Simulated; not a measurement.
# SiAsH (triplet): one geometry, many settings at a displaced geometry (v2)

What do other methods and options give for SiAsH (triplet) at this geometry, and how long do they take?

Method: the settings change from run to run; program: unnamed code, Gaussian basis.

26 further runs of the same task are left out: 12 that didn't finish, 14 set aside as unsound or not needed. Runs told in other sessions of the task aren't counted.

**1. The geometry**

The geometry is a PBE0/def2-TZVP stationary point (not a proven minimum) with its atoms shifted at random (size 0.100 Å). No spin-orbit coupling is included. The filled d shell of As may be among the frozen orbitals whatever the setting's name suggests.

3 atoms, charge 0, spin multiplicity 3.

Atoms are counted from 1 here; the program's logs count them from 0.

Bond lengths: Si1–As2 2.370 Å, As2–H3 1.505 Å. Angles: Si1–As2–H3 97.3°.

**2. CCSD/cc-pVDZ**

Input file in.yaml:

```yaml
crystal:
  periodic: [false, false, false]
  atoms:
    - {symbol: Si, position_ang: [0.119613, 0.022165, 1.727802]}
    - {symbol: As, position_ang: [-0.045261, -0.027921, -0.636048]}
    - {symbol: H, position_ang: [0.031360, 1.457837, -0.865562]}
basis:
  gaussian: {orbitals: cc-pVDZ}
magnetization: {spin_polarized: true, initial_magnetization: 2}
hamiltonian: {xc: {name: PBE}}
correlation: {method: ccsd, electrons: valence}
```

Launch:

```
$ dft run in.yaml --threads 1 --pin off --events-out ev --progress --plain --max-ram 2393MiB
```

Log, cut to the lines that bear on the results:

```text
Functional definition: PBE
  name "PBE"
  cite "Perdew, Burke & Ernzerhof, Phys. Rev. Lett. 77, 3865 (1996) doi:10.1103/PhysRevLett.77.3865"
  parent pbe
[...]
558 factors; integrals over basis functions are off by at most 1.3e-3 eV
[...]
mean field -68718.35309212 eV, -2525.3528971626 hartree, gradient 5.5e-6 eV, S^2 2.005328; 15 other end points of the search recorded, 0 dependent functions left out
14 core orbitals not correlated: weight in the atoms' cores, before any rotation towards them, 1.000 or more for the frozen orbitals, at most 0.000 for the correlated occupied ones
reference -68670.32054578 eV, -2523.5877336423 hartree; 11, 9 occupied and 25, 27 virtual orbitals, 558 factors
second order -4.95861405 eV of doubles, -0.45544925 eV of singles
cycle   1  -5.75722932 eV  change   -3.5e-1 eV  update   7.4e-2
[...]
cycle  11  -6.03711971 eV  change    2.8e-6 eV  update   1.5e-5
Total energy: -68676.35766549 eV, -2523.8095936996 hartree
```

Wall time 12 s (1 thread of Intel Xeon Platinum 8259CL at 2.50GHz, shared host).

From the report: ⟨S²⟩ of the determinant 2.005 (pure triplet: 2.00); correlation -6.0371 eV; T1 0.019; largest double amplitude 0.06. The orbitals are Kohn-Sham ones, so correlation energy and T1 don't compare with those on Hartree-Fock orbitals.

**3. CISD/cc-pVDZ**

Input file in.yaml:

```yaml
crystal:
  periodic: [false, false, false]
  atoms:
    - {symbol: Si, position_ang: [0.119613, 0.022165, 1.727802]}
    - {symbol: As, position_ang: [-0.045261, -0.027921, -0.636048]}
    - {symbol: H, position_ang: [0.031360, 1.457837, -0.865562]}
basis:
  gaussian: {orbitals: cc-pVDZ}
magnetization: {spin_polarized: false, initial_magnetization: 2}
correlation: {active_space: {ras: {orbitals: [4, 2, 25], electrons: 10, max_holes: 2, max_particles: 2}, fixed_orbitals: true}}
accuracy: high
```

Same command.

Log, cut to the lines that bear on the results:

```text
Functional definition: HF
  name "HF"
  cite "Fock, Z. Phys. 61, 126 (1930) doi:10.1007/BF01340294"
  parent pbe
[...]
1003 factors; integrals over basis functions are off by at most 4.5e-9 eV
[...]
mean field -68670.85559898 eV, -2523.6073964850 hartree, gradient 6.4e-8 eV, S^2 2.000000; 15 other end points of the search recorded, 0 dependent functions left out
reference -68670.85559898 eV, -2523.6073964850 hartree; 25, 23 occupied and 25, 27 virtual orbitals, 1003 factors
state -68675.61741650 eV, -2523.7823900508 hartree
Total energy: -68675.61741650 eV, -2523.7823900508 hartree
```

Wall time 9 s (1 thread of Intel Xeon Platinum 8259CL at 2.50GHz, shared host).

From the report: 46,052 determinants.

**4. HF (UHF)/cc-pVDZ**

Input file in.yaml:

```yaml
crystal:
  periodic: [false, false, false]
  atoms:
    - {symbol: Si, position_ang: [0.119613, 0.022165, 1.727802]}
    - {symbol: As, position_ang: [-0.045261, -0.027921, -0.636048]}
    - {symbol: H, position_ang: [0.031360, 1.457837, -0.865562]}
basis:
  gaussian: {orbitals: cc-pVDZ}
magnetization: {spin_polarized: true, initial_magnetization: 2}
hamiltonian: {xc: hf}
accuracy: high
output: {orbitals: {seedname: orbitals}}
```

Same command.

Log, cut to the lines that bear on the results:

```text
Functional definition: HF
  name "HF"
  cite "Fock, Z. Phys. 61, 126 (1930) doi:10.1007/BF01340294"
  parent pbe
[...]
1003 factors; integrals over basis functions are off by at most 4.5e-9 eV
[...]
mean field -68671.03872199 eV, -2523.6141261313 hartree, gradient 1.1e-8 eV, S^2 2.027004; 12 other end points of the search recorded, 0 dependent functions left out
reference -68671.03872199 eV, -2523.6141261313 hartree; 25, 23 occupied and 25, 27 virtual orbitals, 1003 factors
Total energy: -68671.03872199 eV, -2523.6141261313 hartree
```

It took 10 s on 1 thread of Intel Xeon Platinum 8259CL at 2.50GHz, shared host.

From the report: ⟨S²⟩ of the determinant 2.027 (pure triplet: 2.00).

**5. CASSCF(8,6)/cc-pVDZ**

in.yaml, as its differences from that of step 4:

```diff
@@ -8,5 +8,5 @@
   gaussian: {orbitals: cc-pVDZ}
-magnetization: {spin_polarized: true, initial_magnetization: 2}
-hamiltonian: {xc: hf}
+magnetization: {spin_polarized: false, initial_magnetization: 2}
+correlation: {active_space: {window: {electrons: 8, orbitals: 6}}}
 accuracy: high
-output: {orbitals: {seedname: orbitals}}
+output: {forces: true}
```

Same command.

Log, cut to the lines that bear on the results:

```text
Functional definition: HF
  name "HF"
  cite "Fock, Z. Phys. 61, 126 (1930) doi:10.1007/BF01340294"
  parent pbe
[...]
1003 factors; integrals over basis functions are off by at most 4.5e-9 eV
[...]
mean field -68670.85559898 eV, -2523.6073964850 hartree, gradient 6.4e-8 eV, S^2 2.000000; 15 other end points of the search recorded, 0 dependent functions left out
reference -68670.85559898 eV, -2523.6073964850 hartree; 25, 23 occupied and 25, 27 virtual orbitals, 1003 factors
state -68671.32593505 eV, -2523.6246810167 hartree
[...]
Total energy: -68671.32593505 eV, -2523.6246810167 hartree
Atom 0 at     0.119613     0.022165     1.727802 Å, force     0.029586     0.011278     0.422100 eV/Å
Atom 1 at    -0.045261    -0.027921    -0.636048 Å, force    -0.072946    -0.847156    -0.296692 eV/Å
Atom 2 at     0.031360     1.457837    -0.865562 Å, force     0.043361     0.835878    -0.125408 eV/Å
Dipole moment:     0.006294     0.107430    -0.005576 e Å
```

Wall time 40 s (1 thread of Intel Xeon Platinum 8259CL at 2.50GHz, shared host).

From the report: 225 determinants; active occupations 2.00, 2.00, 1.97, 1.00, 1.00, 0.03.

**6. CCSD(T) on ROHF/cc-pVDZ**

in.yaml, as its differences from that of step 5:

```diff
@@ -9,4 +9,3 @@
 magnetization: {spin_polarized: false, initial_magnetization: 2}
-correlation: {active_space: {window: {electrons: 8, orbitals: 6}}}
+correlation: {method: ccsd_t, electrons: valence}
 accuracy: high
-output: {forces: true}
```

Launched as before.

Log, cut to the lines that bear on the results:

```text
Functional definition: HF
  name "HF"
  cite "Fock, Z. Phys. 61, 126 (1930) doi:10.1007/BF01340294"
  parent pbe
[...]
1003 factors; integrals over basis functions are off by at most 4.5e-9 eV
[...]
mean field -68670.85559898 eV, -2523.6073964850 hartree, gradient 6.4e-8 eV, S^2 2.000000; 16 other end points of the search recorded, 0 dependent functions left out
[...]
determinant -68670.85559898 eV, -2523.6073964850 hartree, with singles and doubles -68676.47451097 eV, -2523.8138876917 hartree
determinant -68670.45148148 eV, -2523.5925454407 hartree, with singles and doubles -68676.02975396 eV, -2523.7975431732 hartree
determinant -68670.13819412 eV, -2523.5810323423 hartree, with singles and doubles -68676.15900192 eV, -2523.8022929481 hartree
determinant -68669.20028488 eV, -2523.5465648138 hartree, with singles and doubles -68675.07062065 eV, -2523.7622956740 hartree
[...]
determinant -68670.85559898 eV, -2523.6073964850 hartree, with singles and doubles -68676.47393747 eV, -2523.8138666160 hartree
determinant -68670.45148148 eV, -2523.5925454407 hartree, with singles and doubles -68676.02995950 eV, -2523.7975507267 hartree
determinant -68670.13819412 eV, -2523.5810323423 hartree, with singles and doubles -68676.16046157 eV, -2523.8023465892 hartree
14 core orbitals not correlated: weight in the atoms' cores, before any rotation towards them, 1.000 or more for the frozen orbitals, at most 0.000 for the correlated occupied ones
reference -68670.85559898 eV, -2523.6073964850 hartree; 11, 9 occupied and 25, 27 virtual orbitals, 1003 factors
second order -4.59114128 eV of doubles, -0.10417682 eV of singles
cycle   1  -5.61834046 eV  change   -2.0e-6 eV  update   1.7e-6
[...]
cycle  14  -5.61834035 eV  change  -3.9e-10 eV  update   1.7e-9
perturbative correction -0.18987770 eV, -0.0069778766 hartree
Total energy: -68676.66381703 eV, -2523.8208445610 hartree
```

It took 32 s on 1 thread of Intel Xeon Platinum 8259CL at 2.50GHz, shared host.

From the report: correlation -5.8082 eV; T1 0.017; largest double amplitude 0.07.

**7. CCSDT(Q)/B on ROHF/cc-pVDZ**

in.yaml, as its differences from that of step 6:

```diff
@@ -9,3 +9,2 @@
 magnetization: {spin_polarized: false, initial_magnetization: 2}
-correlation: {method: ccsd_t, electrons: valence}
-accuracy: high
+correlation: {method: ccsdt_q_b, electrons: outside_noble_gas}
```

The command is unchanged.

Log, cut to the lines that bear on the results:

```text
Functional definition: HF
  name "HF"
  cite "Fock, Z. Phys. 61, 126 (1930) doi:10.1007/BF01340294"
  parent pbe
[...]
973 factors; integrals over basis functions are off by at most 2.2e-7 eV
[...]
mean field -68670.85559881 eV, -2523.6073964787 hartree, gradient 1.8e-6 eV, S^2 2.000000; 16 other end points of the search recorded, 0 dependent functions left out
[...]
determinant -68670.85559881 eV, -2523.6073964787 hartree, with singles and doubles -68676.02099276 eV, -2523.7972212049 hartree
determinant -68670.45148132 eV, -2523.5925454345 hartree, with singles and doubles -68675.57220399 eV, -2523.7807285219 hartree
determinant -68670.13819395 eV, -2523.5810323360 hartree, with singles and doubles -68675.71011479 eV, -2523.7857966501 hartree
determinant -68669.20028472 eV, -2523.5465648076 hartree, with singles and doubles -68674.61624433 eV, -2523.7455976525 hartree
[...]
determinant -68670.85559881 eV, -2523.6073964787 hartree, with singles and doubles -68676.02067581 eV, -2523.7972095573 hartree
determinant -68670.45148132 eV, -2523.5925454345 hartree, with singles and doubles -68675.57268991 eV, -2523.7807463789 hartree
determinant -68670.13819395 eV, -2523.5810323360 hartree, with singles and doubles -68675.71168404 eV, -2523.7858543192 hartree
[...]
19 core orbitals not correlated: weight in the atoms' cores, before any rotation towards them, 1.000 or more for the frozen orbitals, at most 0.000 for the correlated occupied ones
reference -68670.85559881 eV, -2523.6073964787 hartree; 6, 4 occupied and 25, 27 virtual orbitals, 973 factors
second order -4.10403169 eV of doubles, -0.10222625 eV of singles
cycle   1  -4.87697732 eV  change   -6.7e-1 eV  update   8.6e-2
[...]
cycle  21  -5.36865252 eV  change    7.5e-7 eV  update   7.9e-7
perturbative correction -0.00998527 eV, -0.0003669520 hartree
Total energy: -68676.23423661 eV, -2523.8050577719 hartree
```

Run time: 38 s. Hardware: 1 thread of Intel Xeon Platinum 8259CL at 2.50GHz, shared host; peak memory 0.29 GiB.

From the report: correlation -5.3786 eV; T1 0.026; largest double amplitude 0.08.

**8. CISD/aug-cc-pVDZ**

in.yaml, as its differences from that of step 7:

```diff
@@ -7,4 +7,4 @@
 basis:
-  gaussian: {orbitals: cc-pVDZ}
+  gaussian: {orbitals: aug-cc-pVDZ}
 magnetization: {spin_polarized: false, initial_magnetization: 2}
-correlation: {method: ccsdt_q_b, electrons: outside_noble_gas}
+correlation: {active_space: {ras: {orbitals: [4, 2, 47], electrons: 10, max_holes: 2, max_particles: 2}, fixed_orbitals: true}}
```

Same command.

Log:

```text
Functional definition: HF
  name "HF"
  cite "Fock, Z. Phys. 61, 126 (1930) doi:10.1007/BF01340294"
  parent pbe
  exchange = exact_x
  correlation = 0
789 factors; integrals over basis functions are off by at most 1.1e-3 eV
mean field evaluation 1: about -68669.4402 eV, gradient 8.3e0 eV
mean field evaluation 2: about -68669.4405 eV, gradient 8.3e0 eV
mean field evaluation 4: about -68670.2088 eV, gradient 1.7e0 eV
mean field evaluation 8: about -68670.2367 eV, gradient 1.5e-1 eV
mean field evaluation 16: about -68670.2392 eV, gradient 7.3e-3 eV
mean field evaluation 32: about -68670.2787 eV, gradient 5.2e-1 eV
mean field evaluation 64: about -68669.3283 eV, gradient 2.1e-6 eV
mean field evaluation 96: about -68670.2391 eV, gradient 6.7e-2 eV
mean field -68670.95697176 eV, -2523.6111218657 hartree, gradient 4.5e-6 eV, S^2 2.000000; 15 other end points of the search recorded, 0 dependent functions left out
reference -68670.95697176 eV, -2523.6111218657 hartree; 25, 23 occupied and 47, 49 virtual orbitals, 789 factors
state -68675.90269101 eV, -2523.7928736957 hartree
Total energy: -68675.90269101 eV, -2523.7928736957 hartree
```

Wall time 18 s (1 thread of Intel Xeon Platinum 8259CL at 2.50GHz, shared host).

From the report: 161,312 determinants.

**9. MRCISD+Q(6,6)/STO-3G**

Input file in.yaml:

```yaml
crystal:
  periodic: [false, false, false]
  atoms:
    - {symbol: Si, position_ang: [0.119613, 0.022165, 1.727802]}
    - {symbol: As, position_ang: [-0.045261, -0.027921, -0.636048]}
    - {symbol: H, position_ang: [0.031360, 1.457837, -0.865562]}
basis:
  gaussian: {orbitals: STO-3G}
magnetization: {spin_polarized: false, initial_magnetization: 2}
correlation: {method: fic_mrcisd_q, electrons: outside_noble_gas, active_space: {window: {electrons: 6, orbitals: 6}, states: [{multiplicity: 3, weights: [1, 1]}, {multiplicity: 5, weights: [1]}], root: 0}}
```

Launched as before.

Log, cut to the lines that bear on the results:

```text
Functional definition: HF
  name "HF"
  cite "Fock, Z. Phys. 61, 126 (1930) doi:10.1007/BF01340294"
  parent pbe
[...]
379 factors; integrals over basis functions are off by at most 6.1e-8 eV
[...]
mean field -67902.34538745 eV, -2495.3651671259 hartree, gradient 1.5e-6 eV, S^2 2.000000; 12 other end points of the search recorded, 0 dependent functions left out
reference -67902.34538745 eV, -2495.3651671259 hartree; 25, 23 occupied and 3, 5 virtual orbitals, 379 factors
state -67903.20960769 eV, -2495.3969266341 hartree
state -67902.87460529 eV, -2495.3846155231 hartree
contracted CI cycle   1: correlation 0.00000000 eV, 0.0000000000 hartree, residual 4.62e0 eV
contracted CI cycle   2: correlation -0.66372524 eV, -0.0243914527 hartree, residual 8.16e-1 eV
contracted CI cycle   3: correlation -0.68546680 eV, -0.0251904402 hartree, residual 1.71e-1 eV
[...]
contracted CI cycle   8: correlation -0.70133081 eV, -0.0257734319 hartree, residual 3.92e-4 eV
state -67902.87460529 eV, -2495.3846155231 hartree; corrected -67903.59485920 eV, -2495.4110843658 hartree
state -67901.41514197 eV, -2495.3309812350 hartree
contracted CI cycle   1: correlation 0.00000000 eV, 0.0000000000 hartree, residual 4.67e0 eV
contracted CI cycle   2: correlation -0.69479815 eV, -0.0255333611 hartree, residual 8.01e-1 eV
contracted CI cycle   3: correlation -0.71765403 eV, -0.0263732993 hartree, residual 1.76e-1 eV
contracted CI cycle   4: correlation -0.71906985 eV, -0.0264253295 hartree, residual 5.38e-2 eV
contracted CI cycle   5: correlation -0.71919584 eV, -0.0264299596 hartree, residual 1.35e-2 eV
contracted CI cycle   6: correlation -0.71920555 eV, -0.0264303164 hartree, residual 4.50e-3 eV
contracted CI cycle   7: correlation -0.71920638 eV, -0.0264303471 hartree, residual 1.02e-3 eV
state -67901.41514197 eV, -2495.3309812350 hartree; corrected -67902.15378189 eV, -2495.3581257517 hartree
Total energy: -67903.91289337 eV, -2495.4227719059 hartree
```

Wall time 3.1 s (1 thread of Intel Xeon Platinum 8259CL at 2.50GHz, shared host).

From the report: 192 determinants; active occupations (of the averaged states) 1.97, 1.63, 1.00, 0.68, 0.68, 0.04.

**10. CCSD(T) on UHF/cc-pVDZ**

Input file in.yaml:

```yaml
crystal:
  periodic: [false, false, false]
  atoms:
    - {symbol: Si, position_ang: [0.119613, 0.022165, 1.727802]}
    - {symbol: As, position_ang: [-0.045261, -0.027921, -0.636048]}
    - {symbol: H, position_ang: [0.031360, 1.457837, -0.865562]}
basis:
  gaussian: {orbitals: cc-pVDZ}
magnetization: {spin_polarized: true, initial_magnetization: 2}
correlation: {method: ccsd_t, electrons: outside_noble_gas}
scf: {lower_state_search: light}
output: {forces: true}
```

Launched as before.

Log, cut to the lines that bear on the results:

```text
Functional definition: HF
  name "HF"
  cite "Fock, Z. Phys. 61, 126 (1930) doi:10.1007/BF01340294"
  parent pbe
[...]
558 factors; integrals over basis functions are off by at most 1.3e-3 eV
[...]
mean field -68671.03864845 eV, -2523.6141234286 hartree, gradient 2.1e-8 eV, S^2 2.027003; 26 other end points of the search recorded, 0 dependent functions left out
determinant -68671.03864845 eV, -2523.6141234286 hartree, with singles and doubles -68676.02739642 eV, -2523.7974565350 hartree
determinant -68670.67470131 eV, -2523.6007486179 hartree, with singles and doubles -68675.57064049 eV, -2523.7806710643 hartree
determinant -68670.67275997 eV, -2523.6006772752 hartree, with singles and doubles -68675.57926647 eV, -2523.7809880631 hartree
determinant -68670.59606760 eV, -2523.5978588824 hartree, with singles and doubles -68675.66270058 eV, -2523.7840542101 hartree
[...]
19 core orbitals not correlated: weight in the atoms' cores, before any rotation towards them, 1.000 or more for the frozen orbitals, at most 0.000 for the correlated occupied ones
reference -68671.03864845 eV, -2523.6141234286 hartree; 6, 4 occupied and 25, 27 virtual orbitals, 558 factors
second order -3.98589585 eV of doubles, -0.00000000 eV of singles
cycle   1  -4.98841404 eV  change   -1.1e-6 eV  update   1.7e-6
[...]
cycle   4  -4.98841421 eV  change   -6.9e-9 eV  update   7.7e-9
perturbative correction -0.16284242 eV, -0.0059843487 hartree
[...]
Total energy: -68676.18990508 eV, -2523.8034286181 hartree
Atom 0 at     0.119613     0.022165     1.727802 Å, force     0.037813     0.009416     0.544018 eV/Å
Atom 1 at    -0.045261    -0.027921    -0.636048 Å, force    -0.070432    -0.646378    -0.442264 eV/Å
Atom 2 at     0.031360     1.457837    -0.865562 Å, force     0.032619     0.636962    -0.101753 eV/Å
Dipole moment:     0.000886     0.084796    -0.064049 e Å
```

It took 30 s on 1 thread of Intel Xeon Platinum 8259CL at 2.50GHz, shared host.

From the report: ⟨S²⟩ of the determinant 2.027 (pure triplet: 2.00); correlation -5.1513 eV; T1 0.024; largest double amplitude 0.07.

**11. All runs side by side**

Where basis and cores are those of an earlier UCCSDT(Q)/cc-pVDZ run (-68676.2368 eV), and the records show the same count of frozen orbitals and kind of state, the miss against it is given; a blank cell means that this couldn't be shown.

| level | correlated | functions | energy (eV) | from UCCSDT(Q) (meV) | time |
| --- | --- | --- | --- | --- | --- |
| CCSD/cc-pVDZ (on PBE orbitals) | valence | 50 | -68676.3577 |  | 12 s |
| CISD/cc-pVDZ | outside noble gas | 50 | -68675.6174 | 619.3 | 9 s |
| HF (UHF)/cc-pVDZ |  | 50 | -68671.0387 | 5198.0 | 10 s |
| CASSCF(8,6)/cc-pVDZ |  | 50 | -68671.3259 | 4910.8 | 40 s |
| CCSD(T) on ROHF/cc-pVDZ | valence | 50 | -68676.6638 |  | 32 s |
| CCSDT(Q)/B on ROHF/cc-pVDZ | outside noble gas | 50 | -68676.2342 | 2.5 | 38 s |
| CISD/aug-cc-pVDZ | outside noble gas | 72 | -68675.9027 |  | 18 s |
| MRCISD+Q(6,6)/STO-3G (lowest root of an average) | outside noble gas | 28 | -67903.9129 |  | 3.1 s |
| CCSD(T) on UHF/cc-pVDZ | outside noble gas | 50 | -68676.1899 | 46.8 | 30 s |

**12. What came out**

| quantity | value |
| --- | --- |
| runs | 9 |
| quickest | MRCISD+Q(6,6)/STO-3G (lowest root of an average), 3.1 s |
| slowest | CASSCF(8,6)/cc-pVDZ, 40 s |

In words: Total energies in different bases, with other cores or another treatment of relativity can't be set against each other. «valence» and «outside noble gas» are the program's key words; the logs give how many orbitals each freezes, and for Ga to Kr the 3d shell needn't follow the word's plain sense. CASSCF(8,6)/cc-pVDZ took 13 times as long as MRCISD+Q(6,6)/STO-3G (lowest root of an average); the jobs differ in more than the method. Among the correlated runs with a miss given, it spans +3 to +619 meV. Hartree-Fock, CASSCF and CASCI lack dynamic correlation by design.
